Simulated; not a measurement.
# HBr: single points about a listed cell

Aim: see how energy, forces, stress and gap of HBr answer to further strains and shifts, swapped elements. Nothing is relaxed unless a step says so.

Program: an electronic-structure code. Level of theory: DFT PBE, scalar-relativistic, plane waves, PAW. These are calculated values, not measurements.

## Step 1: The starting structure

It takes space group P1 (No. 1, triclinic). Conventional cell: a = 3.354 Å, b = 4.373 Å, c = 4.573 Å, α = 81.92°, β = 68.49°, γ = 67.45°. H (site symmetry 1) is surrounded by 2 Br at 1.64 to 1.72 Å. Br (site symmetry 1) has 2 H at 1.64 to 1.72 Å as nearest neighbours.

Cell or atoms stand a little off a more symmetric structure (I4/mmm at a tolerance of 0.3 Å), so results at this geometry aren't those of that ideal crystal.

As a file:

```cif
data_structure
_symmetry_space_group_name_H-M 'P 1'
_symmetry_Int_Tables_number 1
_cell_length_a 3.3538
_cell_length_b 4.3731
_cell_length_c 4.5730
_cell_angle_alpha 81.917
_cell_angle_beta 68.488
_cell_angle_gamma 67.452
_cell_volume 57.63
loop_
_atom_site_label
_atom_site_type_symbol
_atom_site_fract_x
_atom_site_fract_y
_atom_site_fract_z
_atom_site_occupancy
H1 H 0.98347 0.00126 0.00347 1
Br1 Br 0.49296 0.99728 0.01125 1
```

The structure comes from the Materials Project (structure only).

## Step 2: A distortion that keeps the symmetry

The change: strain xx, yy, zz, yz, xz, xy = -2.3, -1.9, +3.9, +3.5, -2.7, -1.0 %; atoms moved by 0.25 Å root mean square, at most 0.25 Å.

The input, input.yaml:

```yaml
crystal:
  lattice:
    - [3.2751634906, -0.0347115816, -0.0895122814]
    - [1.59578001, 3.9441562901, 0.0964004435]
    - [1.5240318093, 0.1313354892, 4.3743316833]
  atoms:
    - { symbol: H, position: [0.9081919628, 0.0468396771, 0.0083483035] }
    - { symbol: Br, position: [0.5682390372, 0.9516933229, 0.0063766965] }
basis:
  ecutwfc: 420
kpoints:
  mp_grid: { grid: [10, 10, 10] }
hamiltonian:
  xc: pbe
scf:
  occupations: { method: gaussian, width: 0.02 }
output:
  forces: true
  stress: true
  eigenvalues: true
  populations: true
```

Command:

```bash
> dft run input.yaml --threads 1 --pin off --max-ram 1331MiB --backend cpu --events-out ev --progress --plain --runs-dir out
```

The program printed, shortened:

```text
Warning: RAYON_NUM_THREADS=1 ignored (pool sized by the plan → 1); use --threads N
[...]
Pseudopotentials: kind: paw
Pseudopotential: H, paw, valence charge 1, recommended cutoff 420 eV (normal), H.paw
Pseudopotential: Br, paw, valence charge 7, recommended cutoff 420 eV (normal), Br.paw
Functional definition: PBE
[...]
Crystal: 2 atoms, lattice volume = 57.222 Å³
Basis set: ecut = 420 eV, 1111 PW (Γ), exchange–correlation on 48×60×64 points (8 copies of the dense FFT grid, shifted against one another)
Bands: 8, of which v1, the nominal top of the filled ones, is band 4 counted from 1 (3 counted from 0)
Symmetry: 1 space group operations
Space group: P1 (ITA 1), of the structure as read, at distance tolerance 3.9e-5 Å
k-points: 504 of 1000 (time reversal used)
[...]
SCF iter   1: F=—  HF=-2799.003401 eV  |F-HF|=—  |Δ(HF+E_count)|=         —  Δρ=1.80e-3  dr2=1.12e-3  ethr=1.77e-3  ⟨swp⟩=7.2  Hψ=37567  notcnv=0
[...]
SCF iter   6: F=-2799.003989 eV  HF=-2799.003989 eV  |F-HF|=3.83e-9  |Δ(HF+E_count)|=   2.42e-8  Δρ=2.95e-6  dr2=5.60e-9  ethr=5.34e-10  ⟨swp⟩=3.5  Hψ=16281  notcnv=0
[...]
SCF converged after 6 iterations
Free energy (F): -2799.003989 eV
[...]
E sigma→0 (E₀):  -2799.003989 eV
Fermi energy:    0.381808 eV
[...]
--- Forces (eV/Å), atoms counted from 1 ---
  atom   1  H      3.33690472     1.43599438    -0.00342448
  atom   2  Br    -3.33690434    -1.43599697     0.00342395
[...]
--- Stress (GPa, compression-positive) ---
       20.794755       3.259709      -0.344924
        3.259710       1.764877       0.011957
       -0.344924       0.011957       0.019459
  P = ⅓ Tr σ = 7.5264 GPa (75.264 kbar)
--- Band table (eV; the first three rows and the last of 504) ---
  k-point 0: bands = ["-16.7235", "-4.5911", "-2.8462", "-2.2510", "3.0465", "3.8124", "7.1001", "11.8525"]
[...]
--- Löwdin populations: 2 sites ---
  site symbol       q [e]
     0      H      0.8611
     1     Br      7.0481
  spilling = 0.011354 (of n_electrons = 8.000000)
```

Run time: 34 s. Hardware: 1 thread of an Arm CPU, shared host; peak memory 0.58 GiB.

By site:

```
atom  Löwdin electrons
  H1              0.86
 Br2              7.05
```

## Step 3: A distortion that keeps the symmetry

The change: strain xx, yy, zz, yz, xz, xy = +4.9, +4.0, +3.8, +0.4, +1.2, -2.0 %; atoms moved by 0.10 Å root mean square, at most 0.10 Å.

The input, input.yaml:

```yaml
crystal:
  lattice:
    - [3.5179097974, -0.06707552, 0.0404130008]
    - [1.6781785987, 4.1670721689, 0.0382600034]
    - [1.8102204187, -0.014520592, 4.4371245804]
  atoms:
    - { symbol: H, position: [0.9825605555, -0.0209029652, 0.0013837492] }
    - { symbol: Br, position: [0.4938704445, 1.0194359652, 0.0133412508] }
basis:
  ecutwfc: 420
kpoints:
  mp_grid: { grid: [10, 10, 10] }
hamiltonian:
  xc: pbe
scf:
  occupations: { method: gaussian, width: 0.02 }
output:
  forces: true
  stress: true
  eigenvalues: true
  populations: true
```

Command:

```bash
> dft run input.yaml --threads 1 --pin off --max-ram 1331MiB --backend cpu --events-out ev --progress --plain --runs-dir out
```

The program printed, shortened:

```text
Warning: RAYON_NUM_THREADS=1 ignored (pool sized by the plan → 1); use --threads N
[...]
[... 4 set-up lines as earlier in the session ...]
[...]
Crystal: 2 atoms, lattice volume = 65.236 Å³
Basis set: ecut = 420 eV, 1267 PW (Γ), exchange–correlation on 48×64×72 points (8 copies of the dense FFT grid, shifted against one another)
Bands: 8, of which v1, the nominal top of the filled ones, is band 4 counted from 1 (3 counted from 0)
[... 1 set-up line as earlier in the session ...]
Space group: P1 (ITA 1), of the structure as read, at distance tolerance 4.0e-5 Å
k-points: 504 of 1000 (time reversal used)
[...]
SCF iter   1: F=—  HF=-2799.029366 eV  |F-HF|=—  |Δ(HF+E_count)|=         —  Δρ=2.02e-3  dr2=3.00e-3  ethr=1.77e-3  ⟨swp⟩=8.7  Hψ=37641  notcnv=0
[...]
SCF iter   6: F=-2799.029356 eV  HF=-2799.029356 eV  |F-HF|=2.67e-10  |Δ(HF+E_count)|=   5.01e-8  Δρ=1.11e-6  dr2=4.97e-10  ethr=3.14e-10  ⟨swp⟩=3.0  Hψ=15800  notcnv=0
[...]
SCF converged after 6 iterations
Free energy (F): -2799.029356 eV
[...]
E sigma→0 (E₀):  -2799.029356 eV
Fermi energy:    -1.974327 eV
[...]
--- Forces (eV/Å), atoms counted from 1 ---
  atom   1  H     -1.58398334    -0.20089899    -0.09187213
  atom   2  Br     1.58398529     0.20090035     0.09187253
[...]
--- Stress (GPa, compression-positive) ---
       -5.168439       0.795355       0.142439
        0.795355       0.120734       0.036429
        0.142439       0.036429      -0.006244
  P = ⅓ Tr σ = -1.6846 GPa (-16.846 kbar)
--- Band table (eV; the first three rows and the last of 504) ---
  k-point 0: bands = ["-16.5711", "-3.8642", "-3.2671", "-3.1481", "-0.9453", "3.1303", "6.5999", "10.8706"]
[...]
--- Löwdin populations: 2 sites ---
  site symbol       q [e]
     0      H      0.8467
     1     Br      7.0973
  spilling = 0.006999 (of n_electrons = 8.000000)
```

It took 39 s on 1 thread of an Arm CPU, shared host; peak memory 0.62 GiB.

Site by site:

| atom | Löwdin electrons |
| --- | --- |
| H1 | 0.85 |
| Br2 | 7.10 |

## Step 4: A change within the space group

The change: strain xx, yy, zz, yz, xz, xy = +4.4, -3.2, +7.2, +4.2, +0.0, -1.2 %; atoms moved by 0.10 Å root mean square, at most 0.10 Å.

The input, input.yaml:

```yaml
crystal:
  lattice:
    - [3.5017110594, -0.0387696506, -0.0003018398]
    - [1.7041668283, 3.8913189629, 0.1685907708]
    - [1.7504726337, 0.1583640067, 4.5624803601]
  atoms:
    - { symbol: H, position: [0.9680557326, 0.0019874123, -0.0117767435] }
    - { symbol: Br, position: [0.5083752674, 0.9965455877, 0.0265017435] }
basis:
  ecutwfc: 420
kpoints:
  mp_grid: { grid: [10, 10, 10] }
hamiltonian:
  xc: pbe
scf:
  occupations: { method: gaussian, width: 0.02 }
output:
  forces: true
  stress: true
  eigenvalues: true
```

Command:

```bash
> dft run input.yaml --threads 1 --pin off --max-ram 1331MiB --backend cpu --events-out ev --progress --plain --runs-dir out
```

The program printed, shortened:

```text
Warning: RAYON_NUM_THREADS=1 ignored (pool sized by the plan → 1); use --threads N
[...]
[... 4 set-up lines as earlier in the session ...]
[...]
Crystal: 2 atoms, lattice volume = 62.368 Å³
Basis set: ecut = 420 eV, 1203 PW (Γ), exchange–correlation on 48×60×72 points (8 copies of the dense FFT grid, shifted against one another)
Bands: 8, of which v1, the nominal top of the filled ones, is band 4 counted from 1 (3 counted from 0)
[... 2 set-up lines as earlier in the session ...]
k-points: 504 of 1000 (time reversal used)
[...]
SCF iter   1: F=—  HF=-2799.150120 eV  |F-HF|=—  |Δ(HF+E_count)|=         —  Δρ=1.91e-3  dr2=2.49e-3  ethr=1.77e-3  ⟨swp⟩=8.8  Hψ=37783  notcnv=0
[...]
SCF iter   6: F=-2799.150266 eV  HF=-2799.150266 eV  |F-HF|=2.83e-10  |Δ(HF+E_count)|=   3.13e-8  Δρ=1.06e-6  dr2=4.71e-10  ethr=2.35e-10  ⟨swp⟩=3.0  Hψ=15772  notcnv=0
[...]
SCF converged after 6 iterations
Free energy (F): -2799.150266 eV
[...]
E sigma→0 (E₀):  -2799.150266 eV
Fermi energy:    -1.415962 eV
[...]
--- Forces (eV/Å), atoms counted from 1 ---
  atom   1  H     -1.53604819     0.03488045    -0.19613765
  atom   2  Br     1.53603987    -0.03488042     0.19613420
[...]
--- Stress (GPa, compression-positive) ---
       -2.317269       0.005253       0.694873
        0.005253       0.271977      -0.005474
        0.694872      -0.005474       0.043877
  P = ⅓ Tr σ = -0.6671 GPa (-6.671 kbar)
--- Band table (eV; the first three rows and the last of 504) ---
  k-point 0: bands = ["-16.4651", "-4.0500", "-3.1217", "-2.7275", "-0.0871", "3.3676", "6.9412", "10.9690"]
[...]
```

Wall time 26 s (1 thread of an Arm CPU, shared host); peak memory 0.62 GiB.

## Step 5: Substitution of an element, cell strained: Br → Cl, first probe

What differs from the listed cell: Cl takes all sites of Br, and lengths are scaled by 0.928 as a first guess of the size; strain xx, yy, zz, yz, xz, xy = +4.5, +4.5, +4.5, +0.0, +0.0, +0.0 %.

The input, input.yaml:

```yaml
crystal:
  lattice:
    - [3.253032478, 0.0, 0.0]
    - [1.626516239, 3.9174937049, 0.0]
    - [1.626516239, 0.0, 4.1266027828]
  atoms:
    - { symbol: H, position: [0.983473, 0.001257, 0.003471] }
    - { symbol: Cl, position: [0.492958, 0.997276, 0.011254] }
basis:
  ecutwfc: 420
kpoints:
  mp_grid: { grid: [6, 6, 6] }
hamiltonian:
  xc: pbe
scf:
  occupations: { method: gaussian, width: 0.1 }
output:
  forces: true
  stress: true
  eigenvalues: true
```

Command:

```bash
> dft run input.yaml --threads 1 --pin off --max-ram 1331MiB --backend cpu --events-out ev --progress --plain --runs-dir out
```

The program printed, shortened:

```text
[...]
SCF converged after 6 iterations
Free energy (F): -1095.650621 eV
[...]
E sigma→0 (E₀):  -1095.650621 eV
Fermi energy:    -2.308054 eV
[...]
--- Forces (eV/Å), atoms counted from 1 ---
  atom   1  H     -0.77664245     0.03331315    -0.06804304
  atom   2  Cl     0.77662780    -0.03330818     0.06803696
[...]
--- Stress (GPa, compression-positive) ---
       -9.345797      -0.037329       0.076563
       -0.037329       0.096593      -0.003305
        0.076563      -0.003305       0.002213
  P = ⅓ Tr σ = -3.0823 GPa (-30.823 kbar)
--- Band table (eV; the first three rows and the last of 112) ---
  k-point 0: bands = ["-17.2338", "-4.0969", "-3.8767", "-3.7430", "-1.0303", "3.3580", "7.2489", "11.8566"]
[...]
```

Wall time 5 s (1 thread of an Arm CPU, shared host); peak memory 0.34 GiB.

## Step 6: Substitution of an element, cell strained: Br → Cl

input.yaml, as its differences from that of step 5:

```diff
@@ -11,3 +11,3 @@
 kpoints:
-  mp_grid: { grid: [6, 6, 6] }
+  mp_grid: { grid: [10, 10, 10] }
 hamiltonian:
@@ -15,3 +15,3 @@
 scf:
-  occupations: { method: gaussian, width: 0.1 }
+  occupations: { method: gaussian, width: 0.02 }
 output:
```

Command:

```bash
> dft run input.yaml --threads 1 --pin off --max-ram 1331MiB --backend cpu --events-out ev --progress --plain --runs-dir out
```

The program printed, shortened:

```text
Warning: RAYON_NUM_THREADS=1 ignored (pool sized by the plan → 1); use --threads N
[...]
[... 2 set-up lines as earlier in the session ...]
Pseudopotential: Cl, paw, valence charge 7, recommended cutoff 420 eV (normal), Cl.paw
[... 1 set-up line as earlier in the session ...]
[...]
Crystal: 2 atoms, lattice volume = 52.588 Å³
Basis set: ecut = 420 eV, 1049 PW (Γ), exchange–correlation on 48×60×60 points (8 copies of the dense FFT grid, shifted against one another)
Bands: 8, of which v1, the nominal top of the filled ones, is band 4 counted from 1 (3 counted from 0)
[... 1 set-up line as earlier in the session ...]
Space group: P1 (ITA 1), of the structure as read, at distance tolerance 3.7e-5 Å
k-points: 504 of 1000 (time reversal used)
[...]
SCF iter   1: F=—  HF=-1095.673861 eV  |F-HF|=—  |Δ(HF+E_count)|=         —  Δρ=2.69e-3  dr2=3.55e-3  ethr=1.77e-3  ⟨swp⟩=9.0  Hψ=35891  notcnv=0
[...]
SCF iter   6: F=-1095.673861 eV  HF=-1095.673861 eV  |F-HF|=2.14e-10  |Δ(HF+E_count)|=   3.88e-8  Δρ=1.20e-6  dr2=6.74e-10  ethr=1.90e-10  ⟨swp⟩=2.0  Hψ=13328  notcnv=0
[...]
SCF converged after 6 iterations
Free energy (F): -1095.673861 eV
[...]
E sigma→0 (E₀):  -1095.673861 eV
Fermi energy:    -2.307377 eV
[...]
--- Forces (eV/Å), atoms counted from 1 ---
  atom   1  H     -0.70277277     0.02904712    -0.05930706
  atom   2  Cl     0.70276355    -0.02904348     0.05930209
[...]
--- Stress (GPa, compression-positive) ---
       -9.521609      -0.033787       0.069295
       -0.033787       0.097787      -0.002885
        0.069295      -0.002885       0.002249
  P = ⅓ Tr σ = -3.1405 GPa (-31.405 kbar)
--- Band table (eV; the first three rows and the last of 504) ---
  k-point 0: bands = ["-17.2443", "-4.1090", "-3.8873", "-3.7538", "-1.0155", "3.3572", "7.2474", "11.8514"]
[...]
```

Wall time 23 s (1 thread of an Arm CPU, shared host); peak memory 0.56 GiB.

## Step 7: A change within the space group

The change: strain xx, yy, zz, yz, xz, xy = +6.0, +5.8, +2.9, -1.5, -0.2, -0.1 %; atoms moved by 0.03 Å root mean square, at most 0.03 Å.

The input, input.yaml:

```yaml
crystal:
  lattice:
    - [3.5566123725, -0.0049971262, -0.0067746275]
    - [1.7722883519, 4.2700830491, -0.0621924602]
    - [1.7697122982, -0.0644426271, 4.3751560782]
  atoms:
    - { symbol: H, position: [0.9892778185, -3.54583e-05, -0.0033337198] }
    - { symbol: Br, position: [0.4871531815, 0.9985684583, 0.0180587198] }
basis:
  ecutwfc: 420
kpoints:
  mp_grid: { grid: [10, 10, 10] }
hamiltonian:
  xc: pbe
scf:
  occupations: { method: gaussian, width: 0.02 }
output:
  forces: true
  stress: true
  eigenvalues: true
```

Command:

```bash
> dft run input.yaml --threads 1 --pin off --max-ram 1331MiB --backend cpu --events-out ev --progress --plain --runs-dir out
```

The program printed, shortened:

```text
Warning: RAYON_NUM_THREADS=1 ignored (pool sized by the plan → 1); use --threads N
[...]
[... 4 set-up lines as earlier in the session ...]
[...]
Crystal: 2 atoms, lattice volume = 66.523 Å³
Basis set: ecut = 420 eV, 1299 PW (Γ), exchange–correlation on 48×64×64 points (8 copies of the dense FFT grid, shifted against one another)
Bands: 8, of which v1, the nominal top of the filled ones, is band 4 counted from 1 (3 counted from 0)
[... 1 set-up line as earlier in the session ...]
Space group: P1 (ITA 1), of the structure as read, at distance tolerance 4.1e-5 Å
k-points: 504 of 1000 (time reversal used)
[...]
SCF iter   1: F=—  HF=-2798.861915 eV  |F-HF|=—  |Δ(HF+E_count)|=         —  Δρ=3.05e-3  dr2=7.45e-3  ethr=1.77e-3  ⟨swp⟩=8.4  Hψ=37548  notcnv=0
[...]
SCF iter   6: F=-2798.860464 eV  HF=-2798.860464 eV  |F-HF|=3.09e-10  |Δ(HF+E_count)|=   8.26e-8  Δρ=2.14e-6  dr2=2.58e-9  ethr=5.21e-10  ⟨swp⟩=3.1  Hψ=15912  notcnv=0
[...]
SCF converged after 6 iterations
Free energy (F): -2798.860464 eV
[...]
E sigma→0 (E₀):  -2798.860464 eV
Fermi energy:    -2.437857 eV
[...]
--- Forces (eV/Å), atoms counted from 1 ---
  atom   1  H     -0.56523947     0.01876599    -0.22739647
  atom   2  Br     0.56523622    -0.01876568     0.22737780
[...]
--- Stress (GPa, compression-positive) ---
       -7.434068       0.001960       0.144689
        0.001960       0.012921      -0.004192
        0.144689      -0.004192       0.031385
  P = ⅓ Tr σ = -2.4633 GPa (-24.633 kbar)
--- Band table (eV; the first three rows and the last of 504) ---
  k-point 0: bands = ["-16.5773", "-3.5275", "-3.3535", "-3.2478", "-1.7961", "3.0492", "6.5404", "10.7723"]
[...]
```

It took 27 s on 1 thread of an Arm CPU, shared host; peak memory 0.64 GiB.

## Step 8: A distortion that keeps the symmetry

Against the listed cell: strain xx, yy, zz, yz, xz, xy = -0.7, +1.0, +0.6, -0.8, +0.1, -0.1 %; atoms moved by 0.06 Å root mean square, at most 0.06 Å.

The input, input.yaml:

```yaml
crystal:
  lattice:
    - [3.3306014078, -0.002381181, 0.0023476432]
    - [1.6624331453, 4.0795876974, -0.0314598036]
    - [1.6682787839, -0.0355661425, 4.2802493416]
  atoms:
    - { symbol: H, position: [0.9907446944, 0.0079891727, -0.008561249] }
    - { symbol: Br, position: [0.4856863056, 0.9905438273, 0.023286249] }
basis:
  ecutwfc: 420
kpoints:
  mp_grid: { grid: [10, 10, 10] }
hamiltonian:
  xc: pbe
scf:
  occupations: { method: gaussian, width: 0.02 }
output:
  forces: true
  stress: true
  eigenvalues: true
```

Command:

```bash
> dft run input.yaml --threads 1 --pin off --max-ram 1331MiB --backend cpu --events-out ev --progress --plain --runs-dir out
```

The program printed, shortened:

```text
Warning: RAYON_NUM_THREADS=1 ignored (pool sized by the plan → 1); use --threads N
[...]
[... 4 set-up lines as earlier in the session ...]
[...]
Crystal: 2 atoms, lattice volume = 58.155 Å³
Basis set: ecut = 420 eV, 1151 PW (Γ), exchange–correlation on 48×60×64 points (8 copies of the dense FFT grid, shifted against one another)
Bands: 8, of which v1, the nominal top of the filled ones, is band 4 counted from 1 (3 counted from 0)
[... 2 set-up lines as earlier in the session ...]
k-points: 504 of 1000 (time reversal used)
[...]
SCF iter   1: F=—  HF=-2798.969957 eV  |F-HF|=—  |Δ(HF+E_count)|=         —  Δρ=4.51e-3  dr2=8.11e-3  ethr=1.77e-3  ⟨swp⟩=8.6  Hψ=37430  notcnv=0
[...]
SCF iter   6: F=-2798.968490 eV  HF=-2798.968490 eV  |F-HF|=2.08e-9  |Δ(HF+E_count)|=   9.26e-8  Δρ=2.90e-6  dr2=3.56e-9  ethr=4.81e-10  ⟨swp⟩=3.9  Hψ=18332  notcnv=0
[...]
SCF converged after 6 iterations
Free energy (F): -2798.968490 eV
[...]
E sigma→0 (E₀):  -2798.968490 eV
Fermi energy:    -1.410406 eV
[...]
--- Forces (eV/Å), atoms counted from 1 ---
  atom   1  H     -0.11465685     0.21399183    -0.40183777
  atom   2  Br     0.11465650    -0.21399463     0.40184142
[...]
--- Stress (GPa, compression-positive) ---
        1.122446      -0.022498       0.043650
       -0.022498       0.198141      -0.082604
        0.043650      -0.082604       0.186411
  P = ⅓ Tr σ = 0.5023 GPa (5.023 kbar)
--- Band table (eV; the first three rows and the last of 504) ---
  k-point 0: bands = ["-16.3969", "-2.9328", "-2.6778", "-2.4834", "-0.3946", "3.6131", "7.1163", "12.0692"]
[...]
```

Wall time 24 s (1 thread of an Arm CPU, shared host); peak memory 0.59 GiB.

## Step 9: A distortion that keeps the symmetry

The change: strain xx, yy, zz, yz, xz, xy = -1.6, -9.3, +1.1, +2.5, +4.0, -1.3 %; atoms moved by 0.03 Å root mean square, at most 0.03 Å.

The input, input.yaml:

```yaml
crystal:
  lattice:
    - [3.3006857259, -0.0435320125, 0.1329101429]
    - [1.5979190443, 3.6431355011, 0.1669407886]
    - [1.818944735, 0.0840834658, 4.3662495194]
  atoms:
    - { symbol: H, position: [0.9770148821, 0.0079817448, 0.0024884878] }
    - { symbol: Br, position: [0.4994161179, 0.9905512552, 0.0122365122] }
basis:
  ecutwfc: 420
kpoints:
  mp_grid: { grid: [10, 10, 10] }
hamiltonian:
  xc: pbe
scf:
  occupations: { method: gaussian, width: 0.02 }
output:
  forces: true
  stress: true
  eigenvalues: true
```

Command:

```bash
> dft run input.yaml --threads 1 --pin off --max-ram 1331MiB --backend cpu --events-out ev --progress --plain --runs-dir out
```

The program printed, shortened:

```text
Warning: RAYON_NUM_THREADS=1 ignored (pool sized by the plan → 1); use --threads N
[...]
[... 4 set-up lines as earlier in the session ...]
[...]
Crystal: 2 atoms, lattice volume = 51.885 Å³
Basis set: ecut = 420 eV, 1021 PW (Γ), exchange–correlation on 48×54×64 points (8 copies of the dense FFT grid, shifted against one another)
Bands: 8, of which v1, the nominal top of the filled ones, is band 4 counted from 1 (3 counted from 0)
[... 2 set-up lines as earlier in the session ...]
k-points: 504 of 1000 (time reversal used)
[...]
SCF iter   1: F=—  HF=-2798.948065 eV  |F-HF|=—  |Δ(HF+E_count)|=         —  Δρ=4.62e-3  dr2=7.55e-3  ethr=1.77e-3  ⟨swp⟩=7.7  Hψ=37256  notcnv=0
[...]
SCF iter   6: F=-2798.946941 eV  HF=-2798.946941 eV  |F-HF|=4.21e-10  |Δ(HF+E_count)|=   5.90e-8  Δρ=1.60e-6  dr2=1.09e-9  ethr=3.14e-10  ⟨swp⟩=3.2  Hψ=16210  notcnv=0
[...]
SCF converged after 6 iterations
Free energy (F): -2798.946941 eV
[...]
E sigma→0 (E₀):  -2798.946941 eV
Fermi energy:    -0.644896 eV
[...]
--- Forces (eV/Å), atoms counted from 1 ---
  atom   1  H     -0.85880948     0.21397973    -0.16172848
  atom   2  Br     0.85880430    -0.21397692     0.16172977
[...]
--- Stress (GPa, compression-positive) ---
        4.313272      -0.137098       0.232322
       -0.137099       0.964207      -0.004600
        0.232323      -0.004599       0.110965
  P = ⅓ Tr σ = 1.7961 GPa (17.961 kbar)
--- Band table (eV; the first three rows and the last of 504) ---
  k-point 0: bands = ["-15.9363", "-2.3068", "-1.9742", "-1.6657", "0.4347", "4.3469", "8.0008", "13.0873"]
[...]
```

Run time: 21 s. Hardware: 1 thread of an Arm CPU, shared host; peak memory 0.56 GiB.

## Step 10: Results

| step | case | energy (meV/atom) | pressure (GPa) | largest force (eV/Å) | gap on the mesh (eV) |
| --- | --- | --- | --- | --- | --- |
| 2 | a distortion that keeps the symmetry | +0.0 | 7.5 | 3.63 | 5.21 |
| 3 | a distortion that keeps the symmetry | -12.7 | -1.7 | 1.60 | 1.85 |
| 4 | a change within the space group | -73.1 | -0.7 | 1.55 | 2.35 |
| 6 | substitution of an element, cell strained: Br → Cl | n/a | -3.1 | 0.71 | 2.34 |
| 7 | a change within the space group | +71.8 | -2.5 | 0.61 | 1.09 |
| 8 | a distortion that keeps the symmetry | +17.7 | 0.5 | 0.47 | 1.73 |
| 9 | a distortion that keeps the symmetry | +28.5 | 1.8 | 0.90 | 1.66 |

Energies are counted from step 2, with the smearing taken to zero. Other atoms or functionals have another zero of energy (n/a). 

**Reading.** Among the distorted cells of the listed formula and level the largest force, 3.63 eV/Å, comes in step 2, shared by 2 atoms. Among the distorted cells of the listed formula and level the gap runs from 1.09 eV to 5.21 eV.

The gaps are Kohn-Sham values of a semilocal functional, not quasiparticle or optical gaps. Such gaps usually fall short of the measured ones.
